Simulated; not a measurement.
# Li3Lu (P6_3/mmc): single point

What energy and properties does Li3Lu (P6_3/mmc) have at the given structure? The task is a single point, for Li3Lu (P6_3/mmc).

All numbers are computed with an electronic-structure code through its Python package. Level of theory: DFT PBE+D4, plane waves, norm-conserving potentials.

### 1 The system

It takes space group P6_3/mmc (No. 194, hexagonal). The conventional cell has a = 6.416 Å, b = 6.416 Å, c = 5.004 Å, α = 90.00°, β = 90.00°, γ = 120.00°. Li (site symmetry mm2) has 6 Li at 2.95 to 3.02 Å and 4 Lu at 3.21 Å as nearest neighbours. Around Lu (site symmetry -6m2) lie 12 Li at 3.21 Å.

The script holds or builds the structure itself.

### 2 Script

Input file scf.py:

```python
# -*- coding: utf-8 -*-
"""SCF run for Li3Lu."""

from collections import Counter
from dataclasses import dataclass

import dft as az
import numpy as np
from pymatgen.core import Structure


@dataclass
class RunConfig:
    xc: str = "pbe"
    dispersion: str = "D4"
    kmesh: tuple[int, ...] = (3, 3, 4)
    scf_tol: float = 1e-07
    max_iterations: int = 60


cfg = RunConfig()


def main():
    lattice = az.Lattice.of(
        [6.41618, 0.0, 0.0],
        [-3.20809, 5.556575, 0.0],
        [0.0, 0.0, 5.00358],
    )
    sites = [
        ("Li", [0.152999, 0.305998, 0.25]),
        ("Li", [0.152999, 0.847001, 0.25]),
        ("Li", [0.694002, 0.847001, 0.25]),
        ("Li", [0.847001, 0.694002, 0.75]),
        ("Li", [0.847001, 0.152999, 0.75]),
        ("Li", [0.305998, 0.152999, 0.75]),
        ("Lu", [1 / 3, 2 / 3, 0.75]),
        ("Lu", [2 / 3, 1 / 3, 0.25]),
    ]
    crystal = az.Crystal(lattice=lattice)
    for symbol, position in sites:
        crystal = crystal.atom(symbol, position)

    # the calculation
    job = (
        crystal.calculation()
        .mixing("anderson", preconditioner="local_kerker")
        .pseudopotentials("nc")
        .functional(cfg.xc, dispersion=cfg.dispersion)
        .kpoints(mesh=cfg.kmesh)
        .scf(tolerance=cfg.scf_tol, max_iterations=cfg.max_iterations, lower_state_search="off")
        .occupations(az.OccupationsMethod.FERMI_DIRAC)  # fractional filling near the Fermi level
        .stress()
        .forces()  # eV per angstrom
        .band_table()  # levels at the mesh points
        .potential()  # keep the local potentials
    )
    def show(event):
        row = event["data"]
        if event["event"] == "scf_iter" and row.get("harris_foulkes_ev") is not None:
            print(f"  iteration {row['iter']:3d}  Harris-Foulkes {row['harris_foulkes_ev']:.5f} eV  residual {row['dr2_ev']:.2e}")


    out = job.session().plan().execute(on_event=show)
    data = out.report

    energy = data["free_energy_ev"]
    print("Li3Lu: {:.6f} eV = {:.6f} Ry = {:.6f} Ha".format(energy, energy / 13.605693, energy / 27.211386))
    print("Fermi level {:.4f} eV, {} k-points, {} symmetry operations".format(data["fermi_energy_ev"], data["n_kpoints"], data["n_symmetry_ops"]))

    # principal values and the von Mises stress of the deviator
    principal = np.linalg.eigvalsh(np.array(data["stress_gpa"]))
    mises = np.sqrt(0.5 * sum((principal[i] - principal[i - 1]) ** 2 for i in range(3)))
    print("principal stresses (GPa, compression positive):", np.round(principal, 3))
    print(f"mean {principal.mean():.3f} GPa, von Mises {mises:.3f} GPa, PV = {principal.mean() * data['setup']['cell_volume_ang3'] / 160.21766:.4f} eV")

    # forces, one row an atom
    print("forces (eV/A)")
    for site, force in zip(out.lattice.sites, data["forces_ev_ang"]):
        print(f"  {site.symbol:2s} {force[0]:9.4f} {force[1]:9.4f} {force[2]:9.4f}")

    final = Structure(out.lattice.cell_ang, [s.symbol for s in out.lattice.sites], [s.position_frac for s in out.lattice.sites])
    # shortest distances, periodic images included
    shortest = {}
    for site, neighbours in zip(final, final.get_all_neighbors(5.0)):
        for other in neighbours:
            pair = "-".join(sorted((site.specie.symbol, other.specie.symbol)))
            shortest[pair] = min(shortest.get(pair, 9e9), other.nn_distance)
    for pair, distance in sorted(shortest.items(), key=lambda item: item[1]):
        print(f"shortest {pair:6s} {distance:.4f} A")

    print("band  energy (eV)  occupation, at k =", data["kpoints_frac"][0])
    for band, (e, occ) in enumerate(zip(data["eigenvalues_ev"][0], data["occupations"][0]), start=1):
        print(f"{band:4d} {e:12.4f} {occ:9.4f}")

    v = out.potential()
    line = v.v_es_ev.mean(axis=(0, 1))
    print("planar mean of the electrostatic potential along the third grid axis (eV):")
    print(np.round(line[:: max(len(line) // 12, 1)], 3))


if __name__ == "__main__":
    main()
```

### 3 The run

Run with:

```bash
$ python scf.py
```

The program printed, cut to the lines that bear on the results:

```text
DeckWarning: basis.ecutwfc = 1360.569312 eV, auto-derived from the records' recommended cutoffs: set by Lu (normal level)
[...]
  iteration   1  Harris-Foulkes -14596.42804 eV  residual 5.82e+00
  iteration   2  Harris-Foulkes -14595.02650 eV  residual 1.19e+00
  iteration   3  Harris-Foulkes -14594.66732 eV  residual 1.13e-01
  iteration   4  Harris-Foulkes -14594.62784 eV  residual 4.29e-03
  iteration   5  Harris-Foulkes -14594.62724 eV  residual 2.01e-03
  iteration   6  Harris-Foulkes -14594.62667 eV  residual 2.04e-04
  iteration   7  Harris-Foulkes -14594.62662 eV  residual 2.58e-06
  iteration   8  Harris-Foulkes -14594.62728 eV  residual 3.16e-06
  iteration   9  Harris-Foulkes -14594.62728 eV  residual 4.49e-08
Li3Lu: -14594.627275 eV = -1072.685329 Ry = -536.342665 Ha
Fermi level 5.4229 eV, 9 k-points, 24 symmetry operations
principal stresses (GPa, compression positive): [-0.499  0.032  0.032]
mean -0.145 GPa, von Mises 0.531 GPa, PV = -0.1613 eV
forces (eV/A)
  Li   -0.0000    0.0301    0.0000
  Li    0.0261   -0.0150    0.0000
  Li   -0.0261   -0.0150    0.0000
  Li   -0.0000   -0.0301   -0.0000
  Li   -0.0261    0.0150   -0.0000
  Li    0.0261    0.0150   -0.0000
  Lu    0.0000   -0.0000    0.0000
  Lu   -0.0000    0.0000   -0.0000
shortest Li-Li  2.9450 A
shortest Li-Lu  3.2055 A
shortest Lu-Lu  4.4701 A
band  energy (eV)  occupation, at k = [0.0, 0.0, 0.0]
   1     -51.9060    2.0000
   2     -51.9055    2.0000
   3     -40.4900    2.0000
   4     -40.4782    2.0000
   5     -40.4782    2.0000
   6     -40.4756    2.0000
   7     -40.4712    2.0000
   8     -40.4712    2.0000
   9     -22.4983    2.0000
  10     -22.4983    2.0000
  11     -22.4863    2.0000
  12     -22.4863    2.0000
  13     -22.4822    2.0000
  14     -22.4715    2.0000
  15      -0.4898    2.0000
  16      -0.4880    2.0000
  17      -0.4842    2.0000
  18      -0.4840    2.0000
  19      -0.4768    2.0000
  20      -0.4768    2.0000
  21      -0.4757    2.0000
  22      -0.4725    2.0000
  23      -0.4725    2.0000
  24      -0.4724    2.0000
  25      -0.4724    2.0000
  26      -0.4719    2.0000
  27      -0.4719    2.0000
  28      -0.4703    2.0000
  29       0.9141    2.0000
  30       4.7053    1.9985
  31       4.7521    1.9976
  32       5.0846    1.9343
  33       5.0846    1.9343
  34       5.1224    1.9056
  35       5.1224    1.9056
  36       5.7090    0.1082
  37       6.1714    0.0011
  38       6.4950    0.0000
  39       6.4950    0.0000
  40       7.2368    0.0000
  41       7.2368    0.0000
  42       7.6470    0.0000
planar mean of the electrostatic potential along the third grid axis (eV):
[ 6.542  5.399  1.119 -4.37  -1.548  4.191  6.365  6.145  3.368 -2.73
 -3.626  2.334  5.82 ]
```

(Warnings from the package without file and line, shortened.)

It took 32 s on 1 thread of Arm Neoverse V1, shared host; peak memory 0.92 GiB.

### 4 Size and end state of the run

The report of the run holds:

```csv
item,value
SCF cycles in all,9
k-points solved,9
plane waves,20377
bands,42
valence electrons,68
free energy (eV),-14594.62728
Fermi level (eV),5.423
"lowest empty less highest filled level on the mesh, by band count (eV)",-0.507
pressure (GPa; positive when compressed),-0.14
```

### 5 Again, from the shell

The engine's input of that run, saved to a file, gives the whole log.

Input file input.yaml:

```yaml
crystal:
  lattice:
    - [6.41618, 0.0, 0.0]
    - [-3.20809, 5.556575, 0.0]
    - [0.0, 0.0, 5.00358]
  atoms:
    - { symbol: Li, position: [0.152999, 0.305998, 0.25] }
    - { symbol: Li, position: [0.152999, 0.847001, 0.25] }
    - { symbol: Li, position: [0.694002, 0.847001, 0.25] }
    - { symbol: Li, position: [0.847001, 0.694002, 0.75] }
    - { symbol: Li, position: [0.847001, 0.152999, 0.75] }
    - { symbol: Li, position: [0.305998, 0.152999, 0.75] }
    - { symbol: Lu, position: [0.3333333333333, 0.6666666666667, 0.75] }
    - { symbol: Lu, position: [0.6666666666667, 0.3333333333333, 0.25] }
kpoints:
  mp_grid: { grid: [3, 3, 4] }
hamiltonian:
  xc: pbe
  dispersion: d4
  pseudopotentials: { kind: nc }
scf:
  max_iter: 60
  convergence: { dr2_threshold: 1.0e-07 }
  lower_state_search: "off"
  mixing: { algorithm: anderson, preconditioner: local_kerker }
  occupations: { method: fermi_dirac }
output:
  write_potential: true
  forces: true
  stress: true
  eigenvalues: true
```

Run with:

```bash
$ dft run input.yaml --threads 1 --pin off --max-ram 3072MiB --backend cpu --events-out ev --progress --plain --runs-dir out
```

The program printed, cut to the lines that bear on the results:

```text
Warning: output.stress: scf.convergence.dr2_threshold = 1e-7 eV (the SCF's general default) is looser than the 8e-10 eV advised for a printed stress (1e-10 eV for each atom of the cell: 8). What an SCF threshold leaves in a stress goes as its square root, and in the free energy as the [...]
Warning: RAYON_NUM_THREADS=1 ignored (pool sized by the plan → 1); use --threads N
[...]
Pseudopotentials: kind: nc
Pseudopotential: Li, nc, valence charge 3, recommended cutoff 1034.032677 eV (normal), Li.nc.paw
Pseudopotential: Lu, nc, valence charge 25, recommended cutoff 1360.569312 eV (normal), Lu.nc.paw (PseudoDojo's, or run here from an input of PseudoDojo's: the run reads no file of this project's for it)
Functional definition: PBE
[...]
Crystal: 8 atoms, lattice volume = 178.388 Å³
Basis set: ecut = 1360.569312 eV, 20377 PW (Γ), exchange–correlation on 160×160×128 points (8 copies of the dense FFT grid, shifted against one another)
Bands: 42, of which v1, the nominal top of the filled ones, is band 34 counted from 1 (33 counted from 0)
[...]
SCF converged after 9 iterations
Stability not checked: this state was not tested for a lower state beside it, because the mixer in use, unlike msr1, does not test its closes by its own steps (another_mixer; see scf.mixing.algorithm and scf.lower_state_search)
Free energy (F): -14594.627275 eV
[...]
E sigma→0 (E₀):  -14594.513956 eV
Entropy (-TS):   -0.226639 eV (-28.330 meV/atom)
Fermi energy:    5.422870 eV
[...]
--- Forces (eV/Å), atoms counted from 1 ---
  atom   1  Li    -0.00000000     0.03008753     0.00000000
  atom   2  Li     0.02605656    -0.01504376     0.00000000
  atom   3  Li    -0.02605656    -0.01504376     0.00000000
  atom   4  Li    -0.00000000    -0.03008753    -0.00000000
  atom   5  Li    -0.02605656     0.01504376    -0.00000000
  atom   6  Li     0.02605656     0.01504376    -0.00000000
  atom   7  Lu     0.00000000    -0.00000000     0.00000000
  atom   8  Lu    -0.00000000     0.00000000    -0.00000000
[...]
--- Stress (GPa, compression-positive) ---
        0.032100       0.000000       0.000000
        0.000000       0.032100       0.000000
        0.000000       0.000000      -0.498927
  P = ⅓ Tr σ = -0.1449 GPa (-1.449 kbar)
--- Band table (eV; the first three rows and the last of 9) ---
[...]
```

Wall time 32 s (1 thread of Arm Neoverse V1, shared host); peak memory 0.83 GiB.

Script and command line differ by 0.000 meV in the energy.

### 6 Results

| quantity | value |
| --- | --- |
| free energy | -14594.6273 eV (-1824.3284 eV/atom) |
| gap on the mesh | none |
| pressure | -0.14 GPa |
| largest force | 0.030 eV/Å |

Filled and empty levels meet on the mesh: no gap at this level. The pressure is near zero, so the volume is close to this level's equilibrium. The forces are small. Notes:
- The settings weren't tested for convergence.
- The computed bands are complete only to about 2.0 eV above the Fermi level.
- Dispersion corrections can be several per cent off in the lattices and pressures of metals.
- The mesh is modest for a metal, so energies are good to some meV an atom at best, and derived values to several per cent.
- An absolute Fermi energy rests on an arbitrary zero of the periodic potential and has no direct meaning.
- The smearing is wide enough that free energy and stress hold a thermal part of the electrons.
- This cell is a computed structure, which may not be the phase found in nature.
- Gaps and levels are Kohn-Sham values on a finite set of k-points, without spin-orbit coupling.
